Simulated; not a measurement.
# CsReAs4: one candidate of a structure search, part 3 of 3

Where does this trial cell of CsReAs4 go when cell and atoms are let free?

DFT PBE, scalar-relativistic, plane waves, PAW.

## (6) Relaxation repeated from the relaxed cell

input.yaml

```yaml
crystal:
  lattice:
    - [0.0, 4.3525890743, 4.3525890743]
    - [4.3525890743, 0.0, 4.3525890743]
    - [4.3525890743, 4.3525890743, 0.0]
  atoms:
    - { symbol: Cs, position: [0.0, 0.0, 0.0] }
    - { symbol: Re, position: [0.25, 0.25, 0.25], spin: 4.32 }
    - { symbol: As, position: [0.6032864443, 0.6032864443, 0.1901406671] }
    - { symbol: As, position: [0.6032864443, 0.1901406671, 0.6032864443] }
    - { symbol: As, position: [0.1901406671, 0.6032864443, 0.6032864443] }
    - { symbol: As, position: [0.6032864443, 0.6032864443, 0.6032864443] }
basis:
  ecutwfc: 420
kpoints:
  mp_grid: { grid: [8, 8, 8] }
hamiltonian:
  xc: pbe
scf:
  occupations: { method: gaussian, width: 0.1 }
output:
  forces: true
  stress: true
  eigenvalues: true
  populations: true
  write_density: true
  write_potential: true
  elf: true
  volumetric_format: npy
magnetization:
  spin_polarized: true
relax:
  adjacent_minimum: "off"
  f_tol: 0.01
  max_steps: 80
  cell: { stress_tol: 0.05 }
```

Run with:

```bash
dft run input.yaml --threads 1 --pin off --max-ram 2560MiB --backend cpu --events-out ev --progress --plain --runs-dir out
```

Log, shortened:

```text
Warning: RAYON_NUM_THREADS=1 ignored (pool sized by the plan → 1); use --threads N
[...]
Pseudopotentials: kind: paw
Pseudopotential: Cs, paw, valence charge 9, recommended cutoff 420 eV (normal), Cs.paw
Pseudopotential: Re, paw, valence charge 15, recommended cutoff 420 eV (normal), Re.paw
Pseudopotential: As, paw, valence charge 15, recommended cutoff 420 eV (normal), As.paw
Functional definition: PBE
[...]
Crystal: 6 atoms, lattice volume = 164.920 Å³
[...]
    - { symbol: As, position: [0.6032864443, 0.1901406671, 0.6032864443] }
    - { symbol: As, position: [0.1901406671, 0.6032864443, 0.6032864443] }
    - { symbol: As, position: [0.6032864443, 0.6032864443, 0.6032864443] }
--- Löwdin populations: 6 sites ---
  site symbol       q [e]    m [muB]
     0     Cs      8.3286     0.0153
     1     Re     14.8679     4.3413
     2     As     15.1027    -0.0837
     3     As     15.1027    -0.0837
     4     As     15.1027    -0.0837
     5     As     15.1027    -0.0837
  spilling = 0.004673 (of n_electrons = 84.000000)
```

It took 1.7 min on 1 thread of Arm Neoverse V2, shared host; peak memory 0.67 GiB.

The steps of the relaxation:

| step | energy from step 1 (eV/cell) | largest force component (eV/Å) | pressure (GPa) | volume (Å³) |
| --- | --- | --- | --- | --- |
| 1 | 0.0000 | 0.0007 | 0.04 | 164.92 |
| 2 | 0.0000 | 0.0007 | 0.04 | 164.92 |

Step 1 is the start. Step 2 repeats the geometry before it on a plane-wave basis chosen anew for that cell, so its energy need not be comparable with the rows above.

Lengths and angles in the start's conventional setting:

|  | before | after | change |
| --- | --- | --- | --- |
| a (Å) | 8.705 | 8.705 | 0.0 % |
| b (Å) | 8.705 | 8.705 | 0.0 % |
| c (Å) | 8.705 | 8.705 | 0.0 % |
| volume (Å³/atom) | 27.49 | 27.49 | 0.0 % |
| shortest distance (Å) | 2.543 | 2.543 | 0.0 % |
| space group (0.01 Å) | F-43m | F-43m | same |

Forces and stress were held to the start's 24 operations: a distortion of lower symmetry was not tested.

Site by site:

| atom | moment in the atom's sphere (μB) | Löwdin electrons |
| --- | --- | --- |
| Cs1 | 0.01 | 8.33 |
| Re2 | 3.93 | 14.87 |
| As3 | -0.02 | 15.10 |
| As4 | -0.02 | 15.10 |
| As5 | -0.02 | 15.10 |
| As6 | -0.02 | 15.10 |

The Löwdin counts miss 0.39 of the 84 electrons, which the atomic orbitals do not span, so they are no charges.

Axes a, b and c in the maps are those of this run's conventional cell (a, b, c = 8.705, 8.705, 8.705 Å).

Density in a lattice plane of the grid's cell (edges 8.71 and 8.71 Å, at 0.103 of the third edge), which holds As.

Ten even steps from '0' (0.04 e/Å³) to '9' (22.97 e/Å³):
```
000000000000002200000000
000000000000029910000000
000000000000003300000000
000000000000000000000000
000000000000000000000000
000000000000000000000000
000000000000000000000330
000000000000000000001992
000000000000000000000220
000000000000000000000000
002200000000000000000000
029910000000000000000000
003300000000000000000000
000000000000000000000000
000000000000000000000000
000000000000000000000000
000000000330000000000000
000000001992000000000000
000000000220000000000000
000000000000000000000000
```
Columns run along the first of these edges and rows up along the second, over one cell in 24 and 20 even steps from the bottom left corner. Atoms in the plane (fractional): As at (0.40, 0.10), As at (0.90, 0.60), As at (0.10, 0.40), As at (0.60, 0.90).

ELF in the same plane.

Ten even steps from ' ' (0.04) to '@' (0.88):
```
@@@@%%--    ..::----====++++--==####**..  ==%%@@
%%##==..  ..........::==**==::::++%%##..  ..++##
::..    ::--::::......==****====##%%**..      ..
      ::--------::....--**##%%%%%%##--    ..    
--....::----------::....--++####++::  ::++####++
**--....::--------::          ..    --##%%%%%%##
**==......::::--::    ..::..      ..**%%##====**
**==::..........  ..==##%%##++..  ..##%%++::::==
++====----::..    --%%@@@@@@%%==  ..**####==--++
**++++******--    ++@@@@@@@@@@++    --******++++
++++--==####**..  ==%%@@@@@@%%--    ..::----====
**==::::++%%##..  ..++##%%##==..  ..........::==
****====##%%**..      ..::..    ::--::::......==
**##%%%%%%##--    ..          ::--------::....--
--++####++::  ::++####++--....::----------::....
      ..    --##%%%%%%##**--....::--------::    
::..      ..**%%##====****==......::::--::    ..
%%##++..  ..##%%++::::==**==::..........  ..==##
@@@@%%==  ..**####==--++++====----::..    --%%@@
@@@@@@++    --******++++**++++******--    ++@@@@
```
Columns run along the first of these edges and rows up along the second, over one cell in 24 and 20 even steps from the bottom left corner. Atoms in the plane (fractional): As at (0.40, 0.10), As at (0.90, 0.60), As at (0.10, 0.40), As at (0.60, 0.90).

Both are smooth fields of the valence electrons: close to the nuclei they are not physical.

Spin density (up less down) in a lattice plane of the grid's cell (edges 8.71 and 8.71 Å, at 0.103 of the third edge), which holds As.

Ten even steps from ' ' (-0.01 e/Å³) to '@' (0.11 e/Å³):
```
          ..          ....                      
      ..::::::....          ..                  
    ..::--==++==::..            ..              
    ..--++##%%##==::..                          
    ..--**%%@@%%**--..                          
    ..::==##%%##++--..                          
      ..::==++==--::..                  ..      
        ....::::::..                        ..  
....          ..                                
....                    ..                    ..
..                                ..          ..
    ..                        ..::::::....      
        ..                  ..::--==++==::..    
                            ..--++##%%##==::..  
                            ..--**%%@@%%**--..  
                            ..::==##%%##++--..  
                ..            ..::==++==--::..  
                    ..          ....::::::..    
                        ....          ..        
..                    ......                    
```
Columns run along the first of these edges and rows up along the second, over one cell in 24 and 20 even steps from the bottom left corner. Atoms in the plane (fractional): As at (0.40, 0.10), As at (0.90, 0.60), As at (0.10, 0.40), As at (0.60, 0.90).

Outside the cores ELF peaks at 0.75 beside As, off the lines to its neighbours, 0.9 Å from As; 0.67 between the atoms, 1.4 Å from As.

## (7) Changed: xc rpbe

input.yaml, as its differences from that of step 6:

```diff
@@ -17,3 +17,3 @@
 hamiltonian:
-  xc: pbe
+  xc: rpbe
 scf:
@@ -22,15 +22,5 @@
   forces: true
+  eigenvalues: true
   stress: true
-  eigenvalues: true
-  populations: true
-  write_density: true
-  write_potential: true
-  elf: true
-  volumetric_format: npy
 magnetization:
   spin_polarized: true
-relax:
-  adjacent_minimum: "off"
-  f_tol: 0.01
-  max_steps: 80
-  cell: { stress_tol: 0.05 }
```

Run with:

```bash
dft run input.yaml --threads 1 --pin off --max-ram 2560MiB --backend cpu --events-out ev --progress --plain --runs-dir out
```

Log:

```text
Warning: RAYON_NUM_THREADS=1 ignored (pool sized by the plan → 1); use --threads N
[... 5 set-up lines as earlier in the session ...]
Functional definition: RPBE
[... 2 set-up lines as earlier in the session ...]
  exchange = rpbe_x(kappa = kappa, mu = beta*pi^2/3)
[... 1 set-up line as earlier in the session ...]
Crystal: 6 atoms, lattice volume = 164.920 Å³
Basis set: ecut = 420 eV, 3215 PW (Γ), exchange–correlation on 90×90×90 points (8 copies of the dense FFT grid, shifted against one another)
Bands: 53, of which v1, the nominal top of the filled ones, is band 42 counted from 1 (41 counted from 0)
[... 1 set-up line as earlier in the session ...]
Space group: F-43m (ITA 216), of the structure as read, at distance tolerance 5.5e-5 Å
Magnetic group: BNS 216.74 (UNI 1576), of the structure as read, at distance tolerance 5.5e-5 Å
k-points: 29 of 512 (time reversal used)
[... 4 set-up lines as earlier in the session ...]
PAW frozen core: Cs, regenerated for the run's functional, and the local potential with it (the file was generated under x = pbe(κ = 0.804, μ = 0.2195149727645171), c = pbe(β = 0.06672455060314922))
PAW frozen core: Re, regenerated for the run's functional, and the local potential with it (the file was generated under x = pbe(κ = 0.804, μ = 0.2195149727645171), c = pbe(β = 0.06672455060314922))
PAW frozen core: As, regenerated for the run's functional, and the local potential with it (the file was generated under x = pbe(κ = 0.804, μ = 0.2195149727645171), c = pbe(β = 0.06672455060314922))
[... 4 set-up lines as earlier in the session ...]
Starting moments: Σ|m| = 4.32 μB on 1 of 6 sites
[... 1 set-up line as earlier in the session ...]
Functional: x = rpbe, c = pbe(β = 0.06672455060314922)
iter 1 solved again at ethr=2.30e-3 eV; its pass at ethr=3.10e-3 eV (dr2=1.93e0 eV) is discarded
SCF iter   1: F=—  HF=-36004.251145 eV  |F-HF|=—  |Δ(HF+E_count)|=         —  Δρ=1.42e-2 (↑1.42e-2 ↓1.21e-2)  dr2=1.96e0  dr2_m=3.14e-2  M=4.000 μB ∫|m|=4.485 μB  β_m=0.30  ethr=2.30e-3  ⟨swp⟩=1.0  Hψ=14689  notcnv=0
Mixer restart at iter 1: flushing history
preconditioner: auto → Kerker (q_TF=auto, 2.438 Å⁻¹)  [metal: Δε(μ)=0.089 eV  Ē_g=8.222 eV  σ=0.100 eV  W_gap=0.46  n_scr=50 (ndim 8)  ℏωp=16.9 eV  f_vac=0.000  D(μ)=1.29/eV (n_scr^D=0)]
spin=Collinear: Kerker preconditioning applied to the charge; magnetization (m = ρ↑ − ρ↓) channel mixes plain (no charge-response kernel on spin).
SCF iter   2: F=—  HF=-36004.006960 eV  |F-HF|=—  |Δ(HF+E_count)|=   2.44e-1  Δρ=1.05e-2 (↑1.05e-2 ↓9.50e-3)  dr2=1.27e0  dr2_m=1.51e-2  M=4.000 μB ∫|m|=4.548 μB  β_m=0.65  ethr=2.30e-3  ⟨swp⟩=2.0  Hψ=3558  notcnv=0
SCF iter   3: F=—  HF=-36003.625921 eV  |F-HF|=—  |Δ(HF+E_count)|=   3.81e-1  Δρ=2.80e-3 (↑2.80e-3 ↓2.30e-3)  dr2=1.28e-1  dr2_m=8.67e-4  M=4.000 μB ∫|m|=4.755 μB  β_m=0.68  ethr=1.51e-3  ⟨swp⟩=3.6  Hψ=4993  notcnv=0
SCF iter   4: F=—  HF=-36003.593074 eV  |F-HF|=—  |Δ(HF+E_count)|=   3.28e-2  Δρ=1.41e-3 (↑1.41e-3 ↓1.35e-3)  dr2=3.12e-2  dr2_m=9.42e-5  M=4.000 μB ∫|m|=4.815 μB  β_m=0.77  ethr=1.53e-4  ⟨swp⟩=3.0  Hψ=6029  notcnv=0  defer=99
SCF iter   5: F=—  HF=-36003.586862 eV  |F-HF|=—  |Δ(HF+E_count)|=   6.21e-3  Δρ=7.44e-4 (↑7.44e-4 ↓7.35e-4)  dr2=7.95e-3  dr2_m=3.50e-5  M=4.000 μB ∫|m|=4.849 μB  β_m=0.88  ethr=3.71e-5  ⟨swp⟩=2.1  Hψ=4289  notcnv=0  defer=101
SCF iter   6: F=—  HF=-36003.586559 eV  |F-HF|=—  |Δ(HF+E_count)|=   3.02e-4  Δρ=3.68e-4 (↑3.68e-4 ↓2.24e-4)  dr2=7.14e-4  dr2_m=2.12e-5  M=4.000 μB ∫|m|=4.854 μB  β_m=0.94  ethr=9.47e-6  ⟨swp⟩=2.0  Hψ=3873  notcnv=0  defer=107
SCF iter   7: F=—  HF=-36003.587012 eV  |F-HF|=—  |Δ(HF+E_count)|=   4.53e-4  Δρ=1.53e-4 (↑7.24e-5 ↓1.53e-4)  dr2=1.60e-4  dr2_m=5.31e-6  M=4.000 μB ∫|m|=4.848 μB  β_m=0.97  ethr=8.50e-7  ⟨swp⟩=2.0  Hψ=5602  notcnv=0  defer=109
SCF iter   8: F=—  HF=-36003.587066 eV  |F-HF|=—  |Δ(HF+E_count)|=   5.36e-5  Δρ=4.73e-5 (↑2.77e-5 ↓4.73e-5)  dr2=1.94e-5  dr2_m=4.23e-7  M=4.000 μB ∫|m|=4.847 μB  β_m=0.99  ethr=1.91e-7  ⟨swp⟩=2.0  Hψ=3430  notcnv=0  defer=110
SCF iter   9: F=—  HF=-36003.587071 eV  |F-HF|=—  |Δ(HF+E_count)|=   5.55e-6  Δρ=1.58e-5 (↑9.13e-6 ↓1.58e-5)  dr2=1.10e-6  dr2_m=5.55e-8  M=4.000 μB ∫|m|=4.847 μB  β_m=0.99  ethr=2.30e-8  ⟨swp⟩=2.0  Hψ=3988  notcnv=0  defer=110
SCF iter  10: F=—  HF=-36003.587072 eV  |F-HF|=—  |Δ(HF+E_count)|=   1.03e-6  Δρ=2.76e-6 (↑2.33e-6 ↓2.76e-6)  dr2=7.18e-8  dr2_m=7.67e-10  M=4.000 μB ∫|m|=4.847 μB  β_m=1.00  ethr=1.31e-9  ⟨swp⟩=2.0  Hψ=4128  notcnv=0  defer=110
SCF iter  11: F=-36003.587073 eV  HF=-36003.587073 eV  |F-HF|=2.28e-9  |Δ(HF+E_count)|=   5.59e-8  Δρ=8.70e-7 (↑7.56e-7 ↓8.70e-7)  dr2=9.34e-9  dr2_m=1.07e-10  M=4.000 μB ∫|m|=4.847 μB  ethr=8.54e-11  ⟨swp⟩=7.0  Hψ=11916  notcnv=0
SCF 1 converged in 11 iterations: F = -36003.587073 eV  dr2 = 9.34e-9
SCF converged after 11 iterations
Magnetization: 4.0000 μB (44.0000 up, 40.0000 down)
Absolute magnetization: 4.8531 μB (∫|ρ↑−ρ↓|, with the PAW one-centre terms)
Spin contamination: 0.4134 ħ² per cell (⟨S²⟩ above its minimum at these occupations)
Per-site moments (μB) at R_I (Å): [(0.012054747227149089, 1.5180481631315328), (4.002822989998825, 1.4712164743331104), (-0.0221177219392722, 1.0490348990544327), (-0.022117721939272035, 1.0490348990544327), (-0.02211772193927222, 1.0490348990544327), (-0.022117721939272268, 1.0490348990544327)]
Free energy (F): -36003.587073 eV
Harris-Foulkes:  -36003.587073 eV  (|F-HF|=2.28e-9)
Internal energy: -36003.579529 eV  (E = F + TS)
E sigma→0 (E₀):  -36003.583301 eV
Entropy (-TS):   -0.007544 eV (-1.257 meV/atom)
Fermi energy:    9.391645 eV
--- Per-component energies (eV) ---
  E_band       = -1307.500539
  E_kinetic    = 1083.662666
  E_local      = -9886.265094  (includes V_loc(G=0)·N_el)
  E_nonlocal   = -2602.452997
  E_hartree    = 5030.656490
  E_xc         = -890.516038
  E_vxc        = -738.839827  (∫ρ·V_xc dr)
  E_paw        = -21109.095534  (= ΣΔE_a)
  E_vpaw       = 775.082088  (= ΣTr[D̂ρ^β])
  E_aug_tail   = -0.000051  (compensation charges beyond the density's cutoff)
  E_ewald      = -7628.561476
  E_core_change = -1.007494  (= ΣΔE_core)
  E_smearing   = -0.007544  (= −TS)
  E_closure    = -0.000000  (closes the sum)
  Σ components = -36003.587073   (vs F -36003.587073, Δ=0.00e0)
--- Forces (eV/Å), atoms counted from 1 ---
  atom   1  Cs    -0.00000000     0.00000000    -0.00000000
  atom   2  Re    -0.00000000    -0.00000000     0.00000000
  atom   3  As    -0.04401112    -0.04401112     0.04401112
  atom   4  As    -0.04401112     0.04401112    -0.04401112
  atom   5  As     0.04401112    -0.04401112    -0.04401112
  atom   6  As     0.04401112     0.04401112     0.04401112
  max |Σ_I F_I| component: 4.86e-17 eV/Å
--- Stress (GPa, compression-positive) ---
        1.749695       0.000000       0.000000
        0.000000       1.749695      -0.000000
        0.000000      -0.000000       1.749695
  P = ⅓ Tr σ = 1.7497 GPa (17.497 kbar)
--- Band table (eV; the first three rows and the last of 58) ---
  k-point 0 ↑: bands = ["-71.4947", "-33.6398", "-33.6398", "-33.6398", "-26.8936", "-26.8557", "-26.8557", "-26.8557", "-26.8476", "-26.8476", "-26.7878", "-26.7878", "-26.7878", "-26.7729", "-26.7729", "-26.7729", "-26.7670", "-26.7670", "-26.7670", "-26.7556", "-26.7556", "-26.7364", "-26.7364", "-26.7364", "-12.3279", "-5.1162", "-0.4337", "-0.4337", "-0.4337", "0.7507", "0.7507", "0.7507", "3.5097", "5.3114", "5.3114", "5.3114", "5.8515", "5.8515", "7.1368", "7.6334", "7.6334", "7.6334", "8.4946", "8.4946", "12.1024", "12.1024", "12.1024", "12.1188", "12.1188", "12.1188", "14.1586", "14.1586", "14.1586"]
  k-point 1 ↑: bands = ["-71.4947", "-33.6398", "-33.6398", "-33.6398", "-26.8934", "-26.8556", "-26.8556", "-26.8556", "-26.8475", "-26.8475", "-26.7881", "-26.7879", "-26.7879", "-26.7729", "-26.7728", "-26.7728", "-26.7671", "-26.7671", "-26.7670", "-26.7557", "-26.7557", "-26.7366", "-26.7366", "-26.7364", "-12.3270", "-5.1037", "-0.5287", "-0.4325", "-0.4325", "0.7169", "0.7243", "0.7243", "3.7383", "5.1856", "5.3629", "5.3629", "5.9634", "5.9634", "7.3102", "7.6186", "7.6186", "7.7619", "8.4599", "8.4599", "11.5914", "11.5914", "11.6841", "12.1166", "12.3448", "12.3448", "13.5988", "14.0124", "14.0124"]
  k-point 2 ↑: bands = ["-71.4947", "-33.6398", "-33.6398", "-33.6398", "-26.8930", "-26.8554", "-26.8552", "-26.8552", "-26.8471", "-26.8471", "-26.7886", "-26.7879", "-26.7879", "-26.7729", "-26.7727", "-26.7727", "-26.7674", "-26.7674", "-26.7670", "-26.7557", "-26.7557", "-26.7370", "-26.7370", "-26.7364", "-12.3250", "-5.0724", "-0.7496", "-0.4294", "-0.4294", "0.6623", "0.6623", "0.6626", "4.1851", "5.1842", "5.4871", "5.4871", "6.2709", "6.2709", "7.3828", "7.5793", "7.5793", "8.0840", "8.3839", "8.3839", "10.7488", "10.7488", "11.1037", "12.1515", "12.6474", "12.6474", "12.6916", "13.7170", "13.7170"]
  k-point 28 ↓: bands = ["-69.8503", "-31.4188", "-31.4188", "-31.4188", "-26.8920", "-26.8563", "-26.8559", "-26.8553", "-26.8488", "-26.8480", "-26.7906", "-26.7898", "-26.7897", "-26.7811", "-26.7808", "-26.7806", "-26.7726", "-26.7726", "-26.7722", "-26.7643", "-26.7641", "-26.7439", "-26.7439", "-26.7434", "-12.3121", "-4.9615", "-1.4458", "-0.8452", "-0.5309", "0.5924", "0.9692", "1.0471", "5.3575", "5.5469", "5.6072", "6.3794", "6.5824", "7.3382", "8.7708", "9.1086", "9.7053", "9.8113", "10.1276", "10.3665", "10.5578", "10.6060", "11.0511", "11.4966", "11.6240", "12.8511", "12.9597", "14.9822", "15.0144"]
```

Wall time 51 s (1 thread of Arm Neoverse V2, shared host); peak memory 0.66 GiB.

| run | ending | energy change | pressure (GPa) | gap (eV) | abs. moment (μB) | force (eV/Å) | cycles | time |
| --- | --- | --- | --- | --- | --- | --- | --- | --- |
| step 6 | converged | - | 0.0 | 0.00 | 4.71 | 0.00 | - | 1.7 min |
| variant | converged | not comparable | 1.7 | 0.00 | 4.85 | 0.08 | 11 | 51 s |

A change of functional puts the total energy on another scale; the pressure goes from 0.0 to 1.7 GPa, the absolute moment goes from 4.71 to 4.85 μB and the largest force goes from 0.00 to 0.08 eV/Å. At this fixed cell a higher pressure means that this functional prefers a larger volume than the reference.

## (8) What came out

What follows sums up all 3 parts. Changes of volume or cell count from the first structure of part 1.

| quantity | value |
| --- | --- |
| symmetry at the end (tolerance 0.05 Å) | space group F-43m (No. 216) |
| conventional cell | a = 8.705 Å, b = 8.705 Å, c = 8.705 Å, α = 90.00°, β = 90.00°, γ = 90.00° |
| volume | 27.49 Å³/atom |
| energy over the elements | +0.99 eV/atom |
| gap on the mesh | none (metal) |
| total moment | 4.00 μB/cell |

What this shows: The space group F-43m (No. 216) is kept, and the volume per atom grows by 6.6 % from the first guess. The formation energy is positive, so the separate elements lie lower. No finished test with a distortion of lower symmetry is shown, so the end may be a saddle point. The runs treat Re without spin-orbit coupling. Other magnetic orders were not searched.
